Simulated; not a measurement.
# TiNCl: magnetic states, part 2 of 2

The task, for TiNCl: make a base run at the listed cell, then find which magnetic order is lowest.

DFT PBE, scalar-relativistic, plane waves, PAW for the base; runs at other levels say so in their headings and inputs. Earlier steps stand in the parts before. Steps at another level of theory say so in their titles or inputs.

**5. Start: antiferromagnetic in the cell, signs +-**

input.yaml

```yaml
crystal:
  lattice:
    - [3.258, 0.0, 0.0]
    - [0.0, 3.937, 0.0]
    - [0.0, 0.0, 7.803]
  atoms:
    - { symbol: Ti, position: [0.0, 0.5, 0.1], spin: 1.0 }
    - { symbol: Ti, position: [0.5, 0.0, 0.9], spin: -1.0 }
    - { symbol: "N", position: [0.5, 0.5, 0.95] }
    - { symbol: "N", position: [0.0, 0.0, 0.05] }
    - { symbol: Cl, position: [0.5, 0.5, 0.33] }
    - { symbol: Cl, position: [0.0, 0.0, 0.67] }
basis:
  ecutwfc: 420
kpoints:
  mp_grid: { grid: [8, 8, 4] }
hamiltonian:
  xc: pbe
scf:
  occupations: { method: gaussian, width: 0.02 }
output:
  forces: true
  stress: true
  eigenvalues: true
  populations: true
magnetization:
  spin_polarized: true
```

Started as:

```sh
> dft run input.yaml --threads 1 --pin off --max-ram 2560MiB --backend cpu --events-out ev --progress --plain --runs-dir out
```

Standard output, shortened:

```text
Warning: RAYON_NUM_THREADS=1 ignored (pool sized by the plan → 1); use --threads N
[...]
Pseudopotentials: kind: paw
Pseudopotential: Ti, paw, valence charge 12, recommended cutoff 420 eV (normal), Ti.paw
Pseudopotential: N, paw, valence charge 5, recommended cutoff 420 eV (normal), N.paw
Pseudopotential: Cl, paw, valence charge 7, recommended cutoff 420 eV (normal), Cl.paw
Functional definition: PBE
[...]
Crystal: 6 atoms, lattice volume = 100.087 Å³
Basis set: ecut = 420 eV, 1977 PW (Γ), exchange–correlation on 48×54×108 points (8 copies of the dense FFT grid, shifted against one another)
Bands: 31, of which v1, the nominal top of the filled ones, is band 24 counted from 1 (23 counted from 0)
Symmetry: 4 space group operations
Space group: Pmm2 (ITA 25), of the structure as read, at distance tolerance 4.6e-5 Å
Magnetic group: BNS 59.408 (UNI 506), of the structure as read, at distance tolerance 4.6e-5 Å
k-points: 75 of 256 (time reversal used)
[...]
Starting moments: Σ|m| = 2 μB on 2 of 6 sites
[...]
WARN: the starting moments were not kept: the SCF closed with an absolute magnetisation of 2.6e-6 μB, where they sum to 2 μB in size (2 sites). That is at most 0.1 of that sum. Measured as dr2_m measures the in/out step, that magnetisation stands 1.3e-12 eV from none, at or under the [...]
Free energy (F): -7935.590823 eV
[...]
E sigma→0 (E₀):  -7935.590823 eV
Fermi energy:    6.966863 eV
[...]
--- Forces (eV/Å), atoms counted from 1 ---
  atom   1  Ti    -0.00000000     0.00000000    -0.52186953
  atom   2  Ti     0.00000000     0.00000000     0.52187817
  atom   3  N      0.00000000     0.00000000     0.04904478
  atom   4  N     -0.00000000     0.00000000    -0.04908128
  atom   5  Cl     0.00000000     0.00000000     0.38689175
  atom   6  Cl    -0.00000000     0.00000000    -0.38688882
[...]
--- Stress (GPa, compression-positive) ---
        2.225515       0.000000       0.000000
        0.000000       1.518688       0.000000
        0.000000       0.000000       3.595488
  P = ⅓ Tr σ = 2.4466 GPa (24.466 kbar)
--- Band table (eV; the first three rows and the last of 150) ---
[...]
--- Löwdin populations: 6 sites ---
  site symbol       q [e]    m [muB]
     0     Ti     10.9270    -0.0000
     1     Ti     10.9270     0.0000
     2      N      5.7133    -0.0000
     3      N      5.7133    -0.0000
     4     Cl      7.2726     0.0000
     5     Cl      7.2726    -0.0000
  spilling = 0.003631 (of n_electrons = 48.000000)
```

Wall time 77 s (1 thread of INTEL XEON PLATINUM 8581C at 2.30GHz (Emerald Rapids), shared host); peak memory 0.78 GiB.

This run gives -1322.5985 eV/atom at zero smearing, pressure 2.45 GPa, largest force 0.522 eV/Å and a gap of 0.61 eV on the mesh. The moments have vanished. The log warns that the starting moments were lost.

**6. The magnetic starts in order of energy**

All runs keep the base geometry. Signs run over the atoms with starting moments. Energies are extrapolated to zero smearing. Site moments are spin moments in atom-centred spheres that scale with the neighbour distance.

| start | ends | energy above the lowest (meV/atom) | site moments (μB) | gap on the mesh (eV) | pressure (GPa) | CPU time |
| --- | --- | --- | --- | --- | --- | --- |
| no spin | non-magnetic (imposed) | 0.00 | none | 0.61 | 2.4 | 6.6 s |
| large parallel starting moments | non-magnetic | 0.00 | none over 0.05 | 0.61 | 2.4 | 22 s |
| antiferromagnetic in the cell, signs +- | non-magnetic | 0.00 | none over 0.05 | 0.61 | 2.4 | 77 s |

**7. Magnetic start with r2SCAN: no spin polarisation**

input.yaml

```yaml
crystal:
  lattice:
    - [3.258, 0.0, 0.0]
    - [0.0, 3.937, 0.0]
    - [0.0, 0.0, 7.803]
  atoms:
    - { symbol: Ti, position: [0.0, 0.5, 0.1] }
    - { symbol: Ti, position: [0.5, 0.0, 0.9] }
    - { symbol: "N", position: [0.5, 0.5, 0.95] }
    - { symbol: "N", position: [0.0, 0.0, 0.05] }
    - { symbol: Cl, position: [0.5, 0.5, 0.33] }
    - { symbol: Cl, position: [0.0, 0.0, 0.67] }
basis:
  ecutwfc: 500
kpoints:
  mp_grid: { grid: [8, 8, 4] }
hamiltonian:
  xc: r2scan
scf:
  occupations: { method: gaussian, width: 0.02 }
output:
  forces: true
  stress: true
  eigenvalues: true
```

Started as:

```sh
> dft run input.yaml --threads 1 --pin off --max-ram 2560MiB --backend cpu --events-out ev --progress --plain --runs-dir out
```

Standard output, shortened:

```text
Warning: RAYON_NUM_THREADS=1 ignored (pool sized by the plan → 1); use --threads N
[...]
[... 1 set-up line as earlier in the session ...]
Pseudopotential: Ti, paw, valence charge 12, recommended cutoff 500 eV (meta_gga), Ti.paw
Pseudopotential: N, paw, valence charge 5, recommended cutoff 500 eV (meta_gga), N.paw
Pseudopotential: Cl, paw, valence charge 7, recommended cutoff 500 eV (meta_gga), Cl.paw
Functional definition: r2SCAN
[...]
Crystal: 6 atoms, lattice volume = 100.087 Å³
Basis set: ecut = 500 eV, 2537 PW (Γ), exchange–correlation on 96×120×240 points (64 copies of the dense FFT grid, shifted against one another)
Bands: 30, of which v1, the nominal top of the filled ones, is band 24 counted from 1 (23 counted from 0)
[... 2 set-up lines as earlier in the session ...]
k-points: 75 of 256
[...]
SCF iter   1: F=—  HF=-7956.273968 eV  |F-HF|=—  |Δ(HF+E_count)|=         —  Δρ=2.00e-2  dr2=5.00e-1  dr2_τ=3.29e-1  ethr=1.77e-3  ⟨swp⟩=6.3  Hψ=10044  notcnv=0
[...]
SCF iter   8: F=-7956.318227 eV  HF=-7956.318227 eV  |F-HF|=3.04e-8  |Δ(HF+E_count)|=   2.04e-7  Δρ=6.52e-6  dr2=5.64e-8  dr2_τ=2.49e-9  ethr=2.08e-10  ⟨swp⟩=8.5  Hψ=9566  notcnv=0
[...]
SCF converged after 8 iterations
Free energy (F): -7956.318227 eV
[...]
E sigma→0 (E₀):  -7956.318227 eV
Fermi energy:    6.873770 eV
[...]
--- Forces (eV/Å), atoms counted from 1 ---
  atom   1  Ti     0.00000000     0.00000000    -0.55770815
  atom   2  Ti    -0.00000000     0.00000000     0.55770815
  atom   3  N     -0.00000000     0.00000000     0.17303037
  atom   4  N      0.00000000     0.00000000    -0.17303037
  atom   5  Cl     0.00000000     0.00000000     0.32972604
  atom   6  Cl    -0.00000000     0.00000000    -0.32972604
[...]
--- Stress (GPa, compression-positive) ---
        0.304215       0.000000      -0.000000
        0.000000      -0.586608      -0.000000
       -0.000000      -0.000000       1.914096
  P = ⅓ Tr σ = 0.5439 GPa (5.439 kbar)
--- Band table (eV; the first three rows and the last of 75) ---
[...]
```

It took 14 s on 1 thread of INTEL XEON PLATINUM 8581C at 2.30GHz (Emerald Rapids), shared host; peak memory 0.72 GiB.

Read-out: -1326.0530 eV/atom at zero smearing, pressure 0.54 GPa, largest force 0.558 eV/Å and a gap of 0.89 eV on the mesh.

**8. Magnetic start with r2SCAN: large parallel starting moments**

input.yaml: that of step 7 with these lines changed.

```diff
@@ -6,4 +6,4 @@
   atoms:
-    - { symbol: Ti, position: [0.0, 0.5, 0.1] }
-    - { symbol: Ti, position: [0.5, 0.0, 0.9] }
+    - { symbol: Ti, position: [0.0, 0.5, 0.1], spin: 2.5 }
+    - { symbol: Ti, position: [0.5, 0.0, 0.9], spin: 2.5 }
     - { symbol: "N", position: [0.5, 0.5, 0.95] }
@@ -24 +24,4 @@
   eigenvalues: true
+  populations: true
+magnetization:
+  spin_polarized: true
```

Started as:

```sh
> dft run input.yaml --threads 1 --pin off --max-ram 2560MiB --backend cpu --events-out ev --progress --plain --runs-dir out
```

Standard output, shortened:

```text
Warning: where an SCF of this run starts from atoms to list the orders of its open shells, Ti (sites 0, 1, from 0) starts with 2.00 μB on its 3d shell, in the place of the 2.50 μB that the deck gives it: its open shells can hold no more by Hund's first rule. To start from spheres of the [...]
Warning: RAYON_NUM_THREADS=1 ignored (pool sized by the plan → 1); use --threads N
[...]
[... 5 set-up lines as earlier in the session ...]
[...]
Crystal: 6 atoms, lattice volume = 100.087 Å³
Basis set: ecut = 500 eV, 2537 PW (Γ), exchange–correlation on 96×120×240 points (64 copies of the dense FFT grid, shifted against one another)
Bands: 33, of which v1, the nominal top of the filled ones, is band 24 counted from 1 (23 counted from 0)
[... 2 set-up lines as earlier in the session ...]
[...]
WARN: the starting moments were not kept: the SCF closed with an absolute magnetisation of 1.0e-5 μB, where they sum to 5 μB in size (2 sites). That is at most 0.1 of that sum. Measured as dr2_m measures the in/out step, that magnetisation stands 1.7e-11 eV from none, at or under the [...]
Per-site moments (μB) at R_I (Å): [(-2.1724413576629474e-6, 0.8274295746582548), (-2.1724413576347726e-6, 0.8274295746582548), (1.7575856730275268e-6, 0.8274295746582548), (1.7575856729767232e-6, 0.8274295746582548), (4.3544223583513286e-8, 0.9997959503188092), (4.354422357256427e-8, [...]
Free energy (F): -7956.318227 eV
[...]
E sigma→0 (E₀):  -7956.318227 eV
Fermi energy:    6.873793 eV
[...]
--- Forces (eV/Å), atoms counted from 1 ---
  atom   1  Ti     0.00000000     0.00000000    -0.55781248
  atom   2  Ti    -0.00000000     0.00000000     0.55781248
  atom   3  N     -0.00000000     0.00000000     0.17304602
  atom   4  N      0.00000000     0.00000000    -0.17304602
  atom   5  Cl     0.00000000     0.00000000     0.32976070
  atom   6  Cl    -0.00000000     0.00000000    -0.32976070
[...]
--- Stress (GPa, compression-positive) ---
        0.304259       0.000000      -0.000000
        0.000000      -0.586926      -0.000000
       -0.000000      -0.000000       1.914406
  P = ⅓ Tr σ = 0.5439 GPa (5.439 kbar)
--- Band table (eV; the first three rows and the last of 150) ---
[...]
--- Löwdin populations: 6 sites ---
  site symbol       q [e]    m [muB]
     0     Ti     10.8485    -0.0000
     1     Ti     10.8485    -0.0000
     2      N      5.7652     0.0000
     3      N      5.7652     0.0000
     4     Cl      7.2965     0.0000
     5     Cl      7.2965     0.0000
  spilling = 0.003744 (of n_electrons = 48.000000)
```

Wall time 61 s (1 thread of INTEL XEON PLATINUM 8581C at 2.30GHz (Emerald Rapids), shared host); peak memory 0.9 GiB.

Result: -1326.0530 eV/atom at zero smearing, pressure 0.54 GPa, largest force 0.558 eV/Å and a gap of 0.89 eV on the mesh. The moments have vanished. The log warns that the starting moments were lost; that the state wasn't tested for a lower one.

**9. Which state is lowest with r2SCAN**

All runs keep the base geometry. Energies are extrapolated to zero smearing. The moments by site are integrated in spheres around the atoms, sized by the neighbour distance.

| start | ends | energy above the lowest (meV/atom) | site moments (μB) | gap on the mesh (eV) | pressure (GPa) | CPU time |
| --- | --- | --- | --- | --- | --- | --- |
| no spin | non-magnetic (imposed) | 0.00 | none | 0.89 | 0.5 | 14 s |
| large parallel starting moments | non-magnetic | 0.00 | none over 0.05 | 0.89 | 0.5 | 61 s |

**10. Outcome**

This closing draws on all 2 parts.

```
                  quantity                                                               value
                  base run  pressure 2.4 GPa, largest force 0.52 eV/Å, gap on the mesh 0.61 eV
            magnetic state                           non-magnetic from all starts in the table
magnetic state with r2SCAN                           non-magnetic from all starts in the table
```

What this shows: All starts in the table end without moments: as far as tried, the cell is non-magnetic at this level. All starts in the table with r2SCAN end without moments: as far as tried, the cell is non-magnetic at this level. The listed cell is far from this method's equilibrium (2.4 GPa, forces up to 0.52 eV/Å), so its values are not those of the relaxed crystal.
